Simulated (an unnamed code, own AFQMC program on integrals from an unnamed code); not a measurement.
# The phosphorus atom (quartet): AFQMC on the coupled-cluster ladder, def2-TZVPP

Aim: compute the phosphorus atom (quartet) with auxiliary-field quantum Monte Carlo on the same integrals as coupled cluster, and set the energies side by side.

Program: unnamed code, Gaussian basis, and an in-house AFQMC program on its integrals; all values are calculated. Level of theory: def2-TZVPP, frozen cores. These are calculated values, not measurements.

Plan: Full CI; PBE (unrestricted); r2SCAN (unrestricted); PBE0 (unrestricted); B3LYP (unrestricted); wB97M-V (unrestricted); CCSD(T) on UHF; B2PLYP (unrestricted); Full CI; Full CI (sextet); CCSDT(Q) on UHF; CCSDTQ on UHF; Phaseless AFQMC, CISD trial on UHF; Phaseless AFQMC, single-determinant trial on UHF; Free-projection AFQMC, CISD trial on UHF.

## Step 1: The atom

A free atom, in its lowest state of this spin that the program finds.

1 atom, charge 0, spin multiplicity 4.

## Step 2: Full CI

in.yaml

```yaml
crystal:
  periodic: [false, false, false]
  atoms:
    - {symbol: P, position_ang: [0.000000, 0.000000, 0.000000]}
basis:
  gaussian: {orbitals: def2-TZVPP}
magnetization: {spin_polarized: false, initial_magnetization: 3}
correlation: {method: fci, electrons: outside_noble_gas}
```

Launch:

```sh
$ dft run in.yaml --threads 1 --pin off --events-out ev --progress --plain --max-ram 24576MiB --backend cuda --devices 0, --max-vram 18GiB
```

Output:

```text
Functional definition: HF
  name "HF"
  cite "Fock, Z. Phys. 61, 126 (1930) doi:10.1007/BF01340294"
  parent pbe
  exchange = exact_x
  correlation = 0
382 factors; integrals over basis functions are off by at most 4.9e-8 eV
mean field evaluation 1: about -9270.8523 eV, gradient 4.6e0 eV
mean field evaluation 2: about -9270.8523 eV, gradient 4.6e0 eV
mean field evaluation 4: about -9271.1792 eV, gradient 4.9e-1 eV
mean field evaluation 8: about -9271.1814 eV, gradient 3.3e-4 eV
mean field -9271.18135736 eV, -340.7096306506 hartree, gradient 8.4e-7 eV, S^2 3.750000; 0 other end points of the search recorded, 0 dependent functions left out
mean field evaluation 16: about -9271.1872 eV, gradient 1.8e-1 eV
5 core orbitals not correlated: weight in the atoms' cores, before any rotation towards them, 1.000 or more for the frozen orbitals, at most 0.000 for the correlated occupied ones
reference -9271.18135736 eV, -340.7096306506 hartree; 4, 1 occupied and 33, 36 virtual orbitals, 382 factors
state -9274.06523727 eV, -340.8156112826 hartree
Total energy: -9274.06523727 eV, -340.8156112826 hartree
```

Run time: 5.5 s. Hardware: 1 × NVIDIA H100 80GB HBM3 with 1 thread of AMD EPYC 7R13 (Zen 3), shared host; peak host memory 1.6 GiB.

From the report: 306,801 determinants, symmetry Au.

## Step 3: PBE (unrestricted)

in.yaml

```yaml
crystal:
  periodic: [false, false, false]
  atoms:
    - {symbol: P, position_ang: [0.000000, 0.000000, 0.000000]}
basis:
  gaussian: {orbitals: def2-TZVPP}
magnetization: {spin_polarized: true, initial_magnetization: 3}
hamiltonian: {xc: {name: PBE}}
output: {orbitals: {seedname: orbitals}}
```

Launch:

```sh
$ dft run in.yaml --threads 1 --pin off --events-out ev --progress --plain --max-ram 8192MiB --backend cpu
```

Output:

```text
Functional definition: PBE
  name "PBE"
  cite "Perdew, Burke & Ernzerhof, Phys. Rev. Lett. 77, 3865 (1996) doi:10.1103/PhysRevLett.77.3865"
  parent pbe
  parameter kappa = 0.804
  parameter beta = 0.06672455060314922
  exchange = pbe_x(kappa = kappa, mu = beta*pi^2/3)
  correlation = pbe_c(beta = beta)
287 factors; their error is unknown
mean field evaluation 1: about -9281.7775 eV, gradient 4.0e0 eV
mean field evaluation 2: about -9281.8513 eV, gradient 3.3e0 eV
mean field evaluation 4: about -9281.8966 eV, gradient 1.8e-2 eV
mean field evaluation 8: about -9281.8853 eV, gradient 1.3e-5 eV
mean field -9281.88525096 eV, -341.1029914850 hartree, gradient 1.3e-5 eV, S^2 3.750040; 0 other end points of the search recorded, 0 dependent functions left out
reference -9281.88527724 eV, -341.1029924508 hartree; 9, 6 occupied and 33, 36 virtual orbitals, 287 factors
Total energy: -9281.88527724 eV, -341.1029924508 hartree
```

It took 0.37 s on 1 thread of AMD EPYC 7R13 (Zen 3), shared host; peak memory 1.6 GiB.

From the report: ⟨S²⟩ of the determinant 3.750 (pure quartet: 3.75).

## Step 4: r2SCAN (unrestricted)

Edit in.yaml of step 3 so:

```diff
@@ -7,3 +7,2 @@
 magnetization: {spin_polarized: true, initial_magnetization: 3}
-hamiltonian: {xc: {name: PBE}}
-output: {orbitals: {seedname: orbitals}}
+hamiltonian: {xc: {name: r2SCAN}}
```

Launched as before.

Output:

```text
Functional definition: r2SCAN
  name "r2SCAN"
  cite "Furness, Kaplan, Ning, Perdew & Sun, J. Phys. Chem. Lett. 11, 8208 (2020) doi:10.1021/acs.jpclett.0c02405"
  cite "Furness, Kaplan, Ning, Perdew & Sun, J. Phys. Chem. Lett. 11, 9248 (2020) doi:10.1021/acs.jpclett.0c03077"
  parent r2scan
  parameter k0 = 0.174
  parameter k1 = 0.065
  parameter a1 = 4.9479
  exchange = r2scan_x(k0 = k0, k1 = k1, a1 = a1)
  correlation = r2scan_c
287 factors; their error is unknown
mean field evaluation 1: about -9285.4900 eV, gradient 3.6e0 eV
mean field evaluation 2: about -9285.5533 eV, gradient 2.3e0 eV
mean field evaluation 4: about -9285.5690 eV, gradient 5.2e-2 eV
mean field evaluation 8: about -9285.5568 eV, gradient 6.1e-4 eV
mean field -9285.55677714 eV, -341.2379175836 hartree, gradient 4.5e-6 eV, S^2 3.750133; 0 other end points of the search recorded, 0 dependent functions left out
reference -9285.55678507 eV, -341.2379178748 hartree; 9, 6 occupied and 33, 36 virtual orbitals, 287 factors
Total energy: -9285.55678507 eV, -341.2379178748 hartree
```

Wall time 0.82 s (1 thread of AMD EPYC 7R13 (Zen 3), shared host); peak memory 1.6 GiB.

From the report: ⟨S²⟩ of the determinant 3.750 (pure quartet: 3.75).

## Step 5: PBE0 (unrestricted)

Edit in.yaml of step 4 so:

```diff
@@ -7,2 +7,3 @@
 magnetization: {spin_polarized: true, initial_magnetization: 3}
-hamiltonian: {xc: {name: r2SCAN}}
+hamiltonian: {xc: {name: PBE0}}
+output: {orbitals: {seedname: orbitals}}
```

The command is unchanged.

Output:

```text
Functional definition: PBE0
  name "PBE0"
  cite "Adamo & Barone, J. Chem. Phys. 110, 6158 (1999) doi:10.1063/1.478522"
  cite "Perdew, Burke & Ernzerhof, Phys. Rev. Lett. 77, 3865 (1996) doi:10.1103/PhysRevLett.77.3865"
  parent pbe
  parameter a = 0.25
  parameter kappa = 0.804
  parameter beta = 0.06672455060314922
  exchange = (1 - a)*pbe_x(kappa = kappa, mu = beta*pi^2/3) + a*exact_x
  correlation = pbe_c(beta = beta)
300 factors; their error is unknown
mean field evaluation 1: about -9282.6965 eV, gradient 3.1e0 eV
mean field evaluation 2: about -9282.7472 eV, gradient 1.7e0 eV
mean field evaluation 4: about -9282.7549 eV, gradient 3.0e-2 eV
mean field evaluation 8: about -9282.7577 eV, gradient 1.0e-4 eV
mean field -9282.75772426 eV, -341.1350542873 hartree, gradient 1.7e-6 eV, S^2 3.750032; 0 other end points of the search recorded, 0 dependent functions left out
reference -9282.75774443 eV, -341.1350550285 hartree; 9, 6 occupied and 33, 36 virtual orbitals, 300 factors
Total energy: -9282.75774443 eV, -341.1350550285 hartree
```

Wall time 0.39 s (1 thread of AMD EPYC 7R13 (Zen 3), shared host); peak memory 1.6 GiB.

From the report: ⟨S²⟩ of the determinant 3.750 (pure quartet: 3.75).

## Step 6: B3LYP (unrestricted)

Edit in.yaml of step 5 so:

```diff
@@ -7,3 +7,2 @@
 magnetization: {spin_polarized: true, initial_magnetization: 3}
-hamiltonian: {xc: {name: PBE0}}
-output: {orbitals: {seedname: orbitals}}
+hamiltonian: {xc: {name: B3LYP}}
```

Same command.

Output:

```text
Functional definition: B3LYP
  name "B3LYP"
  cite "Stephens, Devlin, Chabalowski & Frisch, J. Phys. Chem. 98, 11623 (1994) doi:10.1021/j100096a001"
  cite "Becke, Phys. Rev. A 38, 3098 (1988) doi:10.1103/PhysRevA.38.3098"
  cite "Lee, Yang & Parr, Phys. Rev. B 37, 785 (1988) doi:10.1103/PhysRevB.37.785"
  cite "Vosko, Wilk & Nusair, Can. J. Phys. 58, 1200 (1980) doi:10.1139/p80-159"
  parameter a0 = 0.2
  parameter ax = 0.72
  parameter ac = 0.81
  exchange = (1 - a0 - ax)*slater_x + ax*b88_x + a0*exact_x
  correlation = (1 - ac)*vwn_rpa_c + ac*lyp_c
297 factors; their error is unknown
mean field evaluation 1: about -9286.6382 eV, gradient 3.6e0 eV
mean field evaluation 2: about -9286.7006 eV, gradient 2.4e0 eV
mean field evaluation 4: about -9286.7179 eV, gradient 2.6e-2 eV
mean field evaluation 8: about -9286.7177 eV, gradient 7.7e-5 eV
mean field -9286.71767139 eV, -341.2805796603 hartree, gradient 7.7e-5 eV, S^2 3.750213; 0 other end points of the search recorded, 0 dependent functions left out
reference -9286.71781794 eV, -341.2805850458 hartree; 9, 6 occupied and 33, 36 virtual orbitals, 297 factors
Total energy: -9286.71781794 eV, -341.2805850458 hartree
```

Wall time 0.37 s (1 thread of AMD EPYC 7R13 (Zen 3), shared host); peak memory 1.6 GiB.

From the report: ⟨S²⟩ of the determinant 3.750 (pure quartet: 3.75).

## Step 7: wB97M-V (unrestricted)

Edit in.yaml of step 6 so:

```diff
@@ -7,2 +7,3 @@
 magnetization: {spin_polarized: true, initial_magnetization: 3}
-hamiltonian: {xc: {name: B3LYP}}
+hamiltonian: {xc: {name: wB97M-V}}
+output: {orbitals: {seedname: orbitals}}
```

The command is unchanged.

Output, shortened:

```text
Functional definition: wB97M-V
  name "wB97M-V"
  cite "Mardirossian & Head-Gordon, J. Chem. Phys. 144, 214110 (2016) doi:10.1063/1.4952647"
  cite "Becke, J. Chem. Phys. 107, 8554 (1997) doi:10.1063/1.475007"
  cite "Vydrov & Van Voorhis, J. Chem. Phys. 133, 244103 (2010) doi:10.1063/1.3521275"
  # Of w^i u^j: cxij and so on, Table III.
[...]
  gx(w, u) = 1 - cx + cx01*u + cx10*w
  gss(w, u) = css00 + css04*u^4 + css10*w + css20*w^2 + css43*w^4*u^3
  gos(w, u) = cos00 + cos10*w + (cos20 + cos21*u)*w^2 + (cos60 + cos61*u)*w^6
[...]
      + integral(e_c_pw_mod_opposite_spin*gos(b97_w_opposite, b97_u_opposite)) + vv10(b, c)
287 factors; their error is unknown
45 factors; integrals over basis functions are off by at most 1.2e-4 eV
[...]
mean field -9285.65207800 eV, -341.2414198254 hartree, gradient 5.3e-5 eV, S^2 3.750038; 0 other end points of the search recorded, 0 dependent functions left out
reference -9285.65210027 eV, -341.2414206437 hartree; 9, 6 occupied and 33, 36 virtual orbitals, 287 factors
Total energy: -9285.65210027 eV, -341.2414206437 hartree
```

Run time: 0.91 s. Hardware: 1 thread of AMD EPYC 7R13 (Zen 3), shared host; peak memory 1.6 GiB.

From the report: ⟨S²⟩ of the determinant 3.750 (pure quartet: 3.75).

## Step 8: CCSD(T) on UHF

Edit in.yaml of step 7 so:

```diff
@@ -7,3 +7,2 @@
 magnetization: {spin_polarized: true, initial_magnetization: 3}
-hamiltonian: {xc: {name: wB97M-V}}
-output: {orbitals: {seedname: orbitals}}
+correlation: {method: ccsd_t, electrons: outside_noble_gas, hamiltonian_folder: ham}
```

Launch:

```sh
$ dft run in.yaml --threads 1 --pin off --events-out ev --progress --plain --max-ram 24576MiB --backend cuda --devices 0, --max-vram 18GiB
```

Output, shortened:

```text
Functional definition: HF
  name "HF"
  cite "Fock, Z. Phys. 61, 126 (1930) doi:10.1007/BF01340294"
  parent pbe
[...]
244 factors; integrals over basis functions are off by at most 1.2e-4 eV
[...]
mean field -9271.18766915 eV, -340.7098626046 hartree, gradient 1.3e-6 eV, S^2 3.750121; 0 other end points of the search recorded, 0 dependent functions left out
5 core orbitals not correlated: weight in the atoms' cores, before any rotation towards them, 1.000 or more for the frozen orbitals, at most 0.000 for the correlated occupied ones
reference -9271.18766915 eV, -340.7098626046 hartree; 4, 1 occupied and 33, 36 virtual orbitals, 244 factors
second order -2.26276435 eV of doubles, -0.00000000 eV of singles
cycle   1  -2.64238570 eV  change   -3.8e-1 eV  update   4.4e-2
[...]
cycle   7  -2.75181449 eV  change    4.2e-6 eV  update   3.3e-6
perturbative correction -0.10479144 eV, -0.0038510144 hartree
Total energy: -9274.04427508 eV, -340.8148409362 hartree
```

Wall time 2.9 s (1 × NVIDIA H100 80GB HBM3 with 1 thread of AMD EPYC 7R13 (Zen 3), shared host); peak host memory 1.6 GiB.

From the report: ⟨S²⟩ of the determinant 3.750 (pure quartet: 3.75); correlation -2.8566 eV; T1 0.004; largest double amplitude 0.06.

This run also writes the integrals to the folder ham.

## Step 9: B2PLYP (unrestricted)

in.yaml

```yaml
crystal:
  periodic: [false, false, false]
  atoms:
    - {symbol: P, position_ang: [0.000000, 0.000000, 0.000000]}
basis:
  gaussian: {orbitals: def2-TZVPP}
magnetization: {spin_polarized: true, initial_magnetization: 3}
hamiltonian: {xc: {name: B2PLYP}}
correlation: {electrons: outside_noble_gas}
```

Launch:

```sh
$ dft run in.yaml --threads 1 --pin off --events-out ev --progress --plain --max-ram 8192MiB --backend cpu
```

Output, shortened:

```text
Functional definition: B2PLYP
  name "B2PLYP"
  cite "Grimme, J. Chem. Phys. 124, 034108 (2006) doi:10.1063/1.2148954"
  cite "Becke, Phys. Rev. A 38, 3098 (1988) doi:10.1103/PhysRevA.38.3098"
  cite "Lee, Yang & Parr, Phys. Rev. B 37, 785 (1988) doi:10.1103/PhysRevB.37.785"
[...]
244 factors; integrals over basis functions are off by at most 1.2e-4 eV
[...]
mean field -9282.22880708 eV, -341.1156169394 hartree, gradient 1.0e-6 eV, S^2 3.750174; 0 other end points of the search recorded, 0 dependent functions left out
5 core orbitals not correlated: weight in the atoms' cores, before any rotation towards them, 1.000 or more for the frozen orbitals, at most 0.000 for the correlated occupied ones
reference -9282.22890088 eV, -341.1156203867 hartree; 4, 1 occupied and 33, 36 virtual orbitals, 244 factors
second order -2.80756740 eV of doubles, -0.00000000 eV of singles
Total energy: -9282.98694408 eV, -341.1434779604 hartree
```

It took 0.49 s on 1 thread of AMD EPYC 7R13 (Zen 3), shared host; peak memory 1.6 GiB.

From the report: ⟨S²⟩ of the determinant 3.750 (pure quartet: 3.75).

## Step 10: Full CI

in.yaml

```yaml
hamiltonian:
  integrals:
    folder: ../ham
correlation: {method: fci}
```

Launch:

```sh
$ dft run in.yaml --threads 1 --pin off --events-out ev --progress --plain --max-ram 24576MiB --backend cuda --devices 0, --max-vram 18GiB
```

Output:

```text
Functional definition: HF
  name "HF"
  cite "Fock, Z. Phys. 61, 126 (1930) doi:10.1007/BF01340294"
  parent pbe
  exchange = exact_x
  correlation = 0
reference -9271.18766915 eV, -340.7098626046 hartree; 4, 1 occupied and 33, 36 virtual orbitals, 244 factors
state -9274.06973517 eV, -340.8157765771 hartree
Total energy: -9274.06973517 eV, -340.8157765771 hartree
```

It took 7 s on 1 × NVIDIA H100 80GB HBM3 with 1 thread of AMD EPYC 7R13 (Zen 3), shared host; peak host memory 1.6 GiB.

From the report: 306,801 determinants.

## Step 11: Full CI (sextet)

in.yaml

```yaml
crystal:
  periodic: [false, false, false]
  atoms:
    - {symbol: P, position_ang: [0.000000, 0.000000, 0.000000]}
basis:
  gaussian: {orbitals: def2-TZVPP}
magnetization: {spin_polarized: false, initial_magnetization: 5}
correlation: {method: fci, electrons: outside_noble_gas}
```

Same command.

Output, shortened:

```text
Functional definition: HF
  name "HF"
  cite "Fock, Z. Phys. 61, 126 (1930) doi:10.1007/BF01340294"
  parent pbe
[...]
382 factors; integrals over basis functions are off by at most 4.9e-8 eV
[...]
mean field -9256.47271758 eV, -340.1690981087 hartree, gradient 8.0e-6 eV, S^2 8.750000; 17 other end points of the search recorded, 0 dependent functions left out
[...]
determinant -9256.47271758 eV, -340.1690981087 hartree, with singles and doubles -9257.38692333 eV, -340.2026945500 hartree
determinant -9256.47228980 eV, -340.1690823880 hartree, with singles and doubles -9257.38926176 eV, -340.2027804858 hartree
determinant -9255.50328300 eV, -340.1334720449 hartree, with singles and doubles -9256.53653840 eV, -340.1714434803 hartree
determinant -9256.47271758 eV, -340.1690981087 hartree, with singles and doubles -9257.40986677 eV, -340.2035377061 hartree
determinant -9256.47228980 eV, -340.1690823880 hartree, with singles and doubles -9257.40978533 eV, -340.2035347132 hartree
5 core orbitals not correlated: weight in the atoms' cores, before any rotation towards them, 1.000 or more for the frozen orbitals, at most 0.000 for the correlated occupied ones
reference -9256.47271758 eV, -340.1690981087 hartree; 5, 0 occupied and 32, 37 virtual orbitals, 382 factors
state -9257.42332265 eV, -340.2040322003 hartree
Total energy: -9257.42332265 eV, -340.2040322003 hartree
```

Run time: 14 s. Hardware: 1 × NVIDIA H100 80GB HBM3 with 1 thread of AMD EPYC 7R13 (Zen 3), shared host; peak host memory 1.6 GiB.

From the report: 54,873 determinants, symmetry Au.

## Step 12: CCSDT(Q) on UHF

in.yaml

```yaml
crystal:
  periodic: [false, false, false]
  atoms:
    - {symbol: P, position_ang: [0.000000, 0.000000, 0.000000]}
basis:
  gaussian: {orbitals: def2-TZVPP}
magnetization: {spin_polarized: true, initial_magnetization: 3}
correlation: {method: ccsdt_q, electrons: outside_noble_gas}
```

Launched as before.

Output, shortened:

```text
Functional definition: HF
  name "HF"
  cite "Fock, Z. Phys. 61, 126 (1930) doi:10.1007/BF01340294"
  parent pbe
[...]
382 factors; integrals over basis functions are off by at most 4.9e-8 eV
[...]
mean field -9271.18766968 eV, -340.7098626241 hartree, gradient 6.3e-7 eV, S^2 3.750121; 0 other end points of the search recorded, 0 dependent functions left out
5 core orbitals not correlated: weight in the atoms' cores, before any rotation towards them, 1.000 or more for the frozen orbitals, at most 0.000 for the correlated occupied ones
reference -9271.18766968 eV, -340.7098626241 hartree; 4, 1 occupied and 33, 36 virtual orbitals, 382 factors
second order -2.26276302 eV of doubles, -0.00000000 eV of singles
cycle   1  -2.64238280 eV  change   -3.8e-1 eV  update   5.1e-2
[...]
cycle  10  -2.87818084 eV  change    6.8e-8 eV  update   9.3e-8
perturbative correction -0.00325804 eV, -0.0001197308 hartree
Total energy: -9274.06910856 eV, -340.8157535498 hartree
```

It took 3.5 s on 1 × NVIDIA H100 80GB HBM3 with 1 thread of AMD EPYC 7R13 (Zen 3), shared host; peak host memory 1.6 GiB.

From the report: ⟨S²⟩ of the determinant 3.750 (pure quartet: 3.75); correlation -2.8814 eV; T1 0.004; largest double amplitude 0.06.

## Step 13: CCSDTQ on UHF

Edit in.yaml of step 12 so:

```diff
@@ -7,2 +7,2 @@
 magnetization: {spin_polarized: true, initial_magnetization: 3}
-correlation: {method: ccsdt_q, electrons: outside_noble_gas}
+correlation: {method: ccsdtq, electrons: outside_noble_gas}
```

The command is unchanged.

Output, shortened:

```text
Functional definition: HF
  name "HF"
  cite "Fock, Z. Phys. 61, 126 (1930) doi:10.1007/BF01340294"
  parent pbe
[...]
382 factors; integrals over basis functions are off by at most 4.9e-8 eV
[...]
mean field -9271.18766968 eV, -340.7098626241 hartree, gradient 6.3e-7 eV, S^2 3.750121; 0 other end points of the search recorded, 0 dependent functions left out
5 core orbitals not correlated: weight in the atoms' cores, before any rotation towards them, 1.000 or more for the frozen orbitals, at most 0.000 for the correlated occupied ones
reference -9271.18766968 eV, -340.7098626241 hartree; 4, 1 occupied and 33, 36 virtual orbitals, 382 factors
second order -2.26276302 eV of doubles, -0.00000000 eV of singles
cycle   1  -2.64238280 eV  change   -3.8e-1 eV  update   5.1e-2
[...]
cycle  10  -2.88200845 eV  change   -6.0e-7 eV  update   1.2e-7
Total energy: -9274.06967813 eV, -340.8157744810 hartree
```

Wall time 13 s (1 × NVIDIA H100 80GB HBM3 with 1 thread of AMD EPYC 7R13 (Zen 3), shared host); peak host memory 1.6 GiB.

From the report: ⟨S²⟩ of the determinant 3.750 (pure quartet: 3.75); correlation -2.8820 eV; T1 0.004; largest double amplitude 0.06.

(Continued in part 2 of 2.)
